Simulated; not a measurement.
# ErBRh: one candidate of a structure search, part 2 of 3

The task: take a trial cell of ErBRh to zero force and stress.

DFT PBE, scalar-relativistic, plane waves, PAW; 4f electrons in the core of a trivalent norm-conserving potential. Earlier steps stand in the parts before.

### 4 Spin check on a coarse mesh

Contents of input.yaml:

```yaml
crystal:
  lattice:
    - [3.0401372419, 0.0, 0.0]
    - [0.0, 3.0401372419, 0.0]
    - [0.0, 0.0, 5.1168284122]
  atoms:
    - { symbol: Er, position: [0.5, 0.5, 0.5] }
    - { symbol: B, position: [0.5, 0.5, 0.0] }
    - { symbol: Rh, position: [0.0, 0.0, 0.0], spin: 1.0 }
basis:
  ecutwfc: 770
kpoints:
  mp_grid: { grid: [6, 6, 4] }
hamiltonian:
  xc: pbe
  pseudopotentials:
    kind: paw
    paw: { Er: "pseudopotentials/pbe/nc/lanthanide_3plus/Er.nc.paw" }
scf:
  occupations: { method: gaussian, width: 0.1 }
  lower_state_search: "off"
output:
  forces: true
  stress: true
  eigenvalues: true
  populations: true
magnetization:
  spin_polarized: true
```

Launch:

```console
dft run input.yaml --threads 1 --pin off --max-ram 2560MiB --backend cpu --events-out ev --progress --plain --runs-dir out
```

Log, shortened:

```text
[...]
SCF converged after 17 iterations
Magnetization: 0.0000 μB (15.5000 up, 15.5000 down)
Absolute magnetization: 0.0000 μB (∫|ρ↑−ρ↓|, with the PAW one-centre terms)
Spin contamination: 0.0000 ħ² per cell (⟨S²⟩ above its minimum at these occupations)
Per-site moments (μB) at R_I (Å): [(2.4384187824550972e-6, 1.05534586001625), (2.845317613550363e-7, 0.8867519345376687), (6.526494057478419e-8, 0.8867519345376687)]
[...]
  k-point 0 ↑: bands = ["-64.1098", "-35.8468", "-32.1182", "-32.1182", "-31.7044", "-9.7670", "-9.2232", "-9.2232", "4.4782", "10.1741", "10.2109", "12.5299", "12.6370", "12.8020", "12.8020", "14.4200", "14.6947", "16.5742", "16.5742", "20.3525"]
[...]
--- Löwdin populations: 3 sites ---
  site symbol       q [e]    m [muB]
     0     Er     10.8581     0.0000
     1      B      3.5259     0.0000
     2     Rh     16.5289    -0.0000
  spilling = 0.002811 (of n_electrons = 31.000000)
```

Wall time 30 s (1 thread of Intel Xeon at 2.50GHz (Skylake/Cascade Lake), shared host); peak memory 0.45 GiB.

By site:

| atom | Löwdin electrons |
| --- | --- |
| Er1 | 10.86 |
| B2 | 3.53 |
| Rh3 | 16.53 |

The same cell is solved with trial moments on Rh. The largest site moment that stays is 0.00 μB and the cell's total 0.00 μB. The workflow keeps spin only above 0.25 μB on a site, so the next run goes without spin.

(Part 2 of 3 ends here.)
